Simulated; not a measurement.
# CH3BO2S: single points with varied inputs, part 2 of 2

Gaussian basis; the settings change from run to run. The steps go on from the part before.

## (6) wB97X-V/def2-SVP

The input, in.yaml:

```yaml
crystal:
  periodic: [false, false, false]
  atoms:
    - {symbol: O, position_ang: [-0.339818, 1.648013, 1.276544]}
    - {symbol: B, position_ang: [-0.118050, 0.635764, 0.420690]}
    - {symbol: O, position_ang: [0.025192, -0.680464, 0.788622]}
    - {symbol: C, position_ang: [0.220671, -1.162892, -0.534317]}
    - {symbol: S, position_ang: [0.083964, 0.457622, -1.389251]}
    - {symbol: H, position_ang: [-0.416184, 2.508407, 0.860621]}
    - {symbol: H, position_ang: [-0.570874, -1.852857, -0.826603]}
    - {symbol: H, position_ang: [1.207398, -1.610692, -0.652106]}
basis:
  gaussian: {orbitals: def2-SVP}
hamiltonian: {xc: {name: wB97X-V}}
output: {forces: true}
```

On the command line:

```console
$ dft run in.yaml --threads 2 --pin off --events-out ev --progress --plain --max-ram 4352MiB
```

Output:

```text
Functional definition: wB97X-V
  name "wB97X-V"
  cite "Mardirossian & Head-Gordon, Phys. Chem. Chem. Phys. 16, 9904 (2014) doi:10.1039/C3CP54374A"
  cite "Becke, J. Chem. Phys. 107, 8554 (1997) doi:10.1063/1.475007"
  cite "Vydrov & Van Voorhis, J. Chem. Phys. 133, 244103 (2010) doi:10.1063/1.3521275"
  parameter omega = 0.3/bohr
  parameter cx = 0.167
  parameter cx1 = 0.603
  parameter cx2 = 1.194
  parameter css0 = 0.556
  parameter css1 = -0.257
  parameter cos0 = 1.219
  parameter cos1 = -1.850
  parameter b = 6.0
  parameter c = 0.01
  exchange = spin_sum(e_x_unif_sr(omega)*poly(b97_u_x, 1 - cx, cx1, cx2)) + cx*exact_x_sr(omega) + exact_x_lr(omega)
  correlation = spin_sum(e_c_pw_same_spin*poly(b97_u_same, css0, css1))
      + integral(e_c_pw_opposite_spin*poly(b97_u_opposite, cos0, cos1)) + vv10(b, c)
861 factors; integrals over basis functions are off by at most 1.3e-3 eV
230 factors; integrals over basis functions are off by at most 1.1e-5 eV
mean field evaluation 1: about -16678.6787 eV, gradient 4.8e1 eV
mean field evaluation 2: about -16678.6658 eV, gradient 5.1e1 eV
mean field evaluation 4: about -16682.8836 eV, gradient 1.3e0 eV
mean field evaluation 8: about -16683.0314 eV, gradient 1.1e-1 eV
mean field evaluation 16: about -16683.0314 eV, gradient 5.6e-5 eV
mean field -16683.03140820 eV, -613.0900960865 hartree, gradient 5.6e-5 eV, S^2 0.000000; 0 other end points of the search recorded, 0 dependent functions left out
the calculation of the forces begins
reference -16683.03140676 eV, -613.0900960337 hartree; 23, 23 occupied and 66, 66 virtual orbitals, 861 factors
Total energy: -16683.03140676 eV, -613.0900960337 hartree
Atom 0 at    -0.339818     1.648013     1.276544 Å, force    -0.007440    -0.054917     0.148680 eV/Å
Atom 1 at    -0.118050     0.635764     0.420690 Å, force    -0.002951    -0.063453     0.129128 eV/Å
Atom 2 at     0.025192    -0.680464     0.788622 Å, force    -0.004153     0.004373     0.028842 eV/Å
Atom 3 at     0.220671    -1.162892    -0.534317 Å, force    -0.050486     0.265061     0.153958 eV/Å
Atom 4 at     0.083964     0.457622    -1.389251 Å, force     0.000218     0.123183    -0.178990 eV/Å
Atom 5 at    -0.416184     2.508407     0.860621 Å, force    -0.019712     0.212331    -0.093836 eV/Å
Atom 6 at    -0.570874    -1.852857    -0.826603 Å, force    -0.245075    -0.282311    -0.122090 eV/Å
Atom 7 at     1.207398    -1.610692    -0.652106 Å, force     0.329599    -0.204268    -0.065690 eV/Å
Dipole moment:     0.006330     0.115930    -0.226024 e Å
```

Run time: 5.5 s. Hardware: 2 threads of Arm Neoverse V2, shared host.

Largest force 0.393 eV/Å, dipole 1.22 D.

## (7) wB97X-V/def2-TZVPD

in.yaml, as its differences from that of step 6:

```diff
@@ -12,4 +12,3 @@
 basis:
-  gaussian: {orbitals: def2-SVP}
+  gaussian: {orbitals: def2-TZVPD}
 hamiltonian: {xc: {name: wB97X-V}}
-output: {forces: true}
```

Launched as before.

Output, cut to the lines that bear on the results:

```text
Functional definition: wB97X-V
  name "wB97X-V"
  cite "Mardirossian & Head-Gordon, Phys. Chem. Chem. Phys. 16, 9904 (2014) doi:10.1039/C3CP54374A"
  cite "Becke, J. Chem. Phys. 107, 8554 (1997) doi:10.1063/1.475007"
  cite "Vydrov & Van Voorhis, J. Chem. Phys. 133, 244103 (2010) doi:10.1063/1.3521275"
[...]
      + integral(e_c_pw_opposite_spin*poly(b97_u_opposite, cos0, cos1)) + vv10(b, c)
1156 factors; their error is unknown
375 factors; integrals over basis functions are off by at most 2.5e-5 eV
[...]
mean field -16693.62707449 eV, -613.4794796407 hartree, gradient 3.3e-5 eV, S^2 0.000000; 0 other end points of the search recorded, 0 dependent functions left out
reference -16693.62707152 eV, -613.4794795314 hartree; 23, 23 occupied and 204, 204 virtual orbitals, 1156 factors
Total energy: -16693.62707152 eV, -613.4794795314 hartree
```

It took 10 s on 2 threads of Arm Neoverse V2, shared host; peak memory 0.57 GiB.

## (8) B2GP-PLYP/aug-cc-pVTZ

This run has density fitting with def2-universal-jkfit.

in.yaml, as its differences from that of step 7:

```diff
@@ -12,3 +12,4 @@
 basis:
-  gaussian: {orbitals: def2-TZVPD}
-hamiltonian: {xc: {name: wB97X-V}}
+  gaussian: {orbitals: aug-cc-pVTZ, fitting: {mean_field: def2-universal-jkfit}}
+hamiltonian: {xc: {name: B2GP-PLYP}}
+output: {forces: true}
```

The command is unchanged.

Output, cut to the lines that bear on the results:

```text
Functional definition: B2GP-PLYP
  name "B2GP-PLYP"
  cite "Karton, Tarnopolsky, Lamère, Schatz & Martin, J. Phys. Chem. A 112, 12868 (2008) doi:10.1021/jp801805p"
  cite "Becke, Phys. Rev. A 38, 3098 (1988) doi:10.1103/PhysRevA.38.3098"
  cite "Lee, Yang & Parr, Phys. Rev. B 37, 785 (1988) doi:10.1103/PhysRevB.37.785"
[...]
486 factors; integrals over basis functions are off by at most 9.1e-1 eV
[...]
mean field -16677.03118625 eV, -612.8695919970 hartree, gradient 4.6e-6 eV, S^2 0.000000; 0 other end points of the search recorded, 0 dependent functions left out
9 core orbitals not correlated: weight in the atoms' cores, before any rotation towards them, 1.000 or more for the frozen orbitals, at most 0.000 for the correlated occupied ones
reference -16677.03131764 eV, -612.8695968253 hartree; 14, 14 occupied and 280, 280 virtual orbitals, 486 factors
second order -28.78460477 eV of doubles, -0.00000000 eV of singles
[...]
Total energy: -16687.39377536 eV, -613.2504101226 hartree
Atom 0 at    -0.339818     1.648013     1.276544 Å, force    -0.031936     0.191727     0.056062 eV/Å
Atom 1 at    -0.118050     0.635764     0.420690 Å, force    -0.005973     0.017619     0.047312 eV/Å
Atom 2 at     0.025192    -0.680464     0.788622 Å, force    -0.026544     0.014903     0.242724 eV/Å
Atom 3 at     0.220671    -1.162892    -0.534317 Å, force     0.101631    -0.550867    -0.264445 eV/Å
Atom 4 at     0.083964     0.457622    -1.389251 Å, force    -0.002620     0.175294    -0.222213 eV/Å
Atom 5 at    -0.416184     2.508407     0.860621 Å, force     0.002416    -0.051852     0.047200 eV/Å
Atom 6 at    -0.570874    -1.852857    -0.826603 Å, force     0.136635     0.122828     0.061899 eV/Å
Atom 7 at     1.207398    -1.610692    -0.652106 Å, force    -0.173609     0.080349     0.031460 eV/Å
Dipole moment:     0.012721     0.077900    -0.238276 e Å
```

It took 20 s on 2 threads of Arm Neoverse V2, shared host; peak memory 0.76 GiB.

Largest force 0.619 eV/Å, dipole 1.21 D.

## (9) RPBE/6-31G

Options: atoms shaken by 0.08 Å, finite nuclei, D4 dispersion.

The input, in.yaml:

```yaml
crystal:
  periodic: [false, false, false]
  atoms:
    - {symbol: O, position_ang: [-0.362536, 1.646231, 1.191807]}
    - {symbol: B, position_ang: [-0.098028, 0.698872, 0.439903]}
    - {symbol: O, position_ang: [0.042753, -0.804146, 0.744174]}
    - {symbol: C, position_ang: [0.105484, -1.166335, -0.609150]}
    - {symbol: S, position_ang: [-0.024908, 0.612833, -1.297955]}
    - {symbol: H, position_ang: [-0.280401, 2.444340, 0.768866]}
    - {symbol: H, position_ang: [-0.518619, -2.012461, -0.883187]}
    - {symbol: H, position_ang: [1.274945, -1.582063, -0.691480]}
basis:
  gaussian: {orbitals: 6-31G, nuclear_model: gaussian}
hamiltonian: {xc: {name: RPBE}, dispersion: d4}
output: {forces: true}
```

Same command.

Output, cut to the lines that bear on the results:

```text
Functional definition: RPBE
  name "RPBE"
  cite "Hammer, Hansen & Nørskov, Phys. Rev. B 59, 7413 (1999) doi:10.1103/PhysRevB.59.7413"
  cite "Perdew, Burke & Ernzerhof, Phys. Rev. Lett. 77, 3865 (1996) doi:10.1103/PhysRevLett.77.3865"
[...]
639 factors; integrals over basis functions are off by at most 2.6e-4 eV
[...]
mean field -16688.04150264 eV, -613.2742136613 hartree, gradient 5.6e-5 eV, S^2 0.000000; 0 other end points of the search recorded, 0 dependent functions left out
[...]
reference -16688.04152619 eV, -613.2742145267 hartree; 23, 23 occupied and 32, 32 virtual orbitals, 639 factors
Total energy: -16688.71089326 eV, -613.2988133128 hartree
Atom 0 at    -0.362536     1.646231     1.191807 Å, force    -1.264233     1.954114     6.396810 eV/Å
Atom 1 at    -0.098028     0.698872     0.439903 Å, force     1.007905    -8.314325    -1.309070 eV/Å
Atom 2 at     0.042753    -0.804146     0.744174 Å, force    -1.240093     2.978426     2.356144 eV/Å
Atom 3 at     0.105484    -1.166335    -0.609150 Å, force     4.943741    -2.207643    -0.716824 eV/Å
Atom 4 at    -0.024908     0.612833    -1.297955 Å, force     0.012788    -0.282192    -4.143741 eV/Å
Atom 5 at    -0.280401     2.444340     0.768866 Å, force     0.013977     4.588899    -1.279326 eV/Å
Atom 6 at    -0.518619    -2.012461    -0.883187 Å, force    -0.896278     0.322513    -0.522302 eV/Å
Atom 7 at     1.274945    -1.582063    -0.691480 Å, force    -2.577807     0.960208    -0.781692 eV/Å
Dipole moment:     0.036485     0.296643    -0.211898 e Å
```

It took 0.85 s on 2 threads of Arm Neoverse V2, shared host.

Largest force 8.477 eV/Å, dipole 1.76 D.

## (10) wB97X-V/ANO-RCC-VTZP

Options: the search for lower states set to off.

The input, in.yaml:

```yaml
crystal:
  periodic: [false, false, false]
  atoms:
    - {symbol: O, position_ang: [-0.339818, 1.648013, 1.276544]}
    - {symbol: B, position_ang: [-0.118050, 0.635764, 0.420690]}
    - {symbol: O, position_ang: [0.025192, -0.680464, 0.788622]}
    - {symbol: C, position_ang: [0.220671, -1.162892, -0.534317]}
    - {symbol: S, position_ang: [0.083964, 0.457622, -1.389251]}
    - {symbol: H, position_ang: [-0.416184, 2.508407, 0.860621]}
    - {symbol: H, position_ang: [-0.570874, -1.852857, -0.826603]}
    - {symbol: H, position_ang: [1.207398, -1.610692, -0.652106]}
basis:
  gaussian: {orbitals: ANO-RCC-VTZP}
hamiltonian: {xc: {name: wB97X-V}}
scf: {lower_state_search: off}
```

Launched as before.

Output, cut to the lines that bear on the results:

```text
Functional definition: wB97X-V
  name "wB97X-V"
  cite "Mardirossian & Head-Gordon, Phys. Chem. Chem. Phys. 16, 9904 (2014) doi:10.1039/C3CP54374A"
  cite "Becke, J. Chem. Phys. 107, 8554 (1997) doi:10.1063/1.475007"
  cite "Vydrov & Van Voorhis, J. Chem. Phys. 133, 244103 (2010) doi:10.1063/1.3521275"
[...]
      + integral(e_c_pw_opposite_spin*poly(b97_u_opposite, cos0, cos1)) + vv10(b, c)
[...]
1422 factors; their error is unknown
337 factors; integrals over basis functions are off by at most 2.6e-5 eV
[...]
mean field -16727.22699324 eV, -614.7142538798 hartree, gradient 4.4e-6 eV, S^2 0.000000; 0 other end points of the search recorded, 0 dependent functions left out
reference -16727.22699008 eV, -614.7142537638 hartree; 23, 23 occupied and 173, 173 virtual orbitals, 1422 factors
Total energy: -16727.22699008 eV, -614.7142537638 hartree
Relativity: scalar
Checks for a lower state left out: stability, starts, cluster_reference, orbital_swaps, neighbouring_geometries, increment
```

Run time: 9 s. Hardware: 2 threads of Arm Neoverse V2, shared host; peak memory 0.51 GiB.

## (11) All runs side by side

| level | charge | multiplicity | geometry | functions | energy (eV) | time |
| --- | --- | --- | --- | --- | --- | --- |
| revPBE0/cc-pVTZ-DK | 0 | 1 | shaken | 196 | -16725.749 | 3.9 s |
| B97M-V/6-31G | -1 | 2 | shaken | 55 | -16684.219 | 39 s |
| rPW86-PBE/def2-SVPD | 0 | 1 | shaken | 137 | -16707.960 | 9 s |
| RPBE/aug-pcseg-2 | 0 | 1 | relaxed | 303 | -16696.885 | 35 s |
| wB97X-V/def2-SVP | 0 | 1 | relaxed | 89 | -16683.031 | 5.5 s |
| wB97X-V/def2-TZVPD | 0 | 1 | relaxed | 227 | -16693.627 | 10 s |
| B2GP-PLYP/aug-cc-pVTZ | 0 | 1 | relaxed | 303 | -16687.394 | 20 s |
| RPBE/6-31G | 0 | 1 | shaken | 55 | -16688.711 | 0.85 s |
| wB97X-V/ANO-RCC-VTZP | 0 | 1 | relaxed | 196 | -16727.227 | 9 s |

## (12) Results

This closing draws on all 2 parts.

| quantity | value |
| --- | --- |
| runs | 9 |
| quickest | RPBE/6-31G, 0.85 s |
| slowest | B97M-V/6-31G, 39 s |
| spread of total energies, same state and geometry | 44.2 eV |
| dipole, same state and geometry | 1.21 to 1.22 D |

What this shows: B97M-V/6-31G took 45 times as long as RPBE/6-31G. The jobs differ in tasks and options as well as level. The totals spread over 44 eV; they can't be compared across methods or bases. Some of these runs are scalar-relativistic and others not, which shifts the totals of all-electron atoms past neon by eV; core potentials, where a basis has them, take the core out of the total altogether. At the PBE0-D4/def2-TZVP geometry and in the same state, runs without warnings or point charges leave forces up to 0.62 eV/Å (B2GP-PLYP/aug-cc-pVTZ), against 8.5 eV/Å where the atoms were moved.
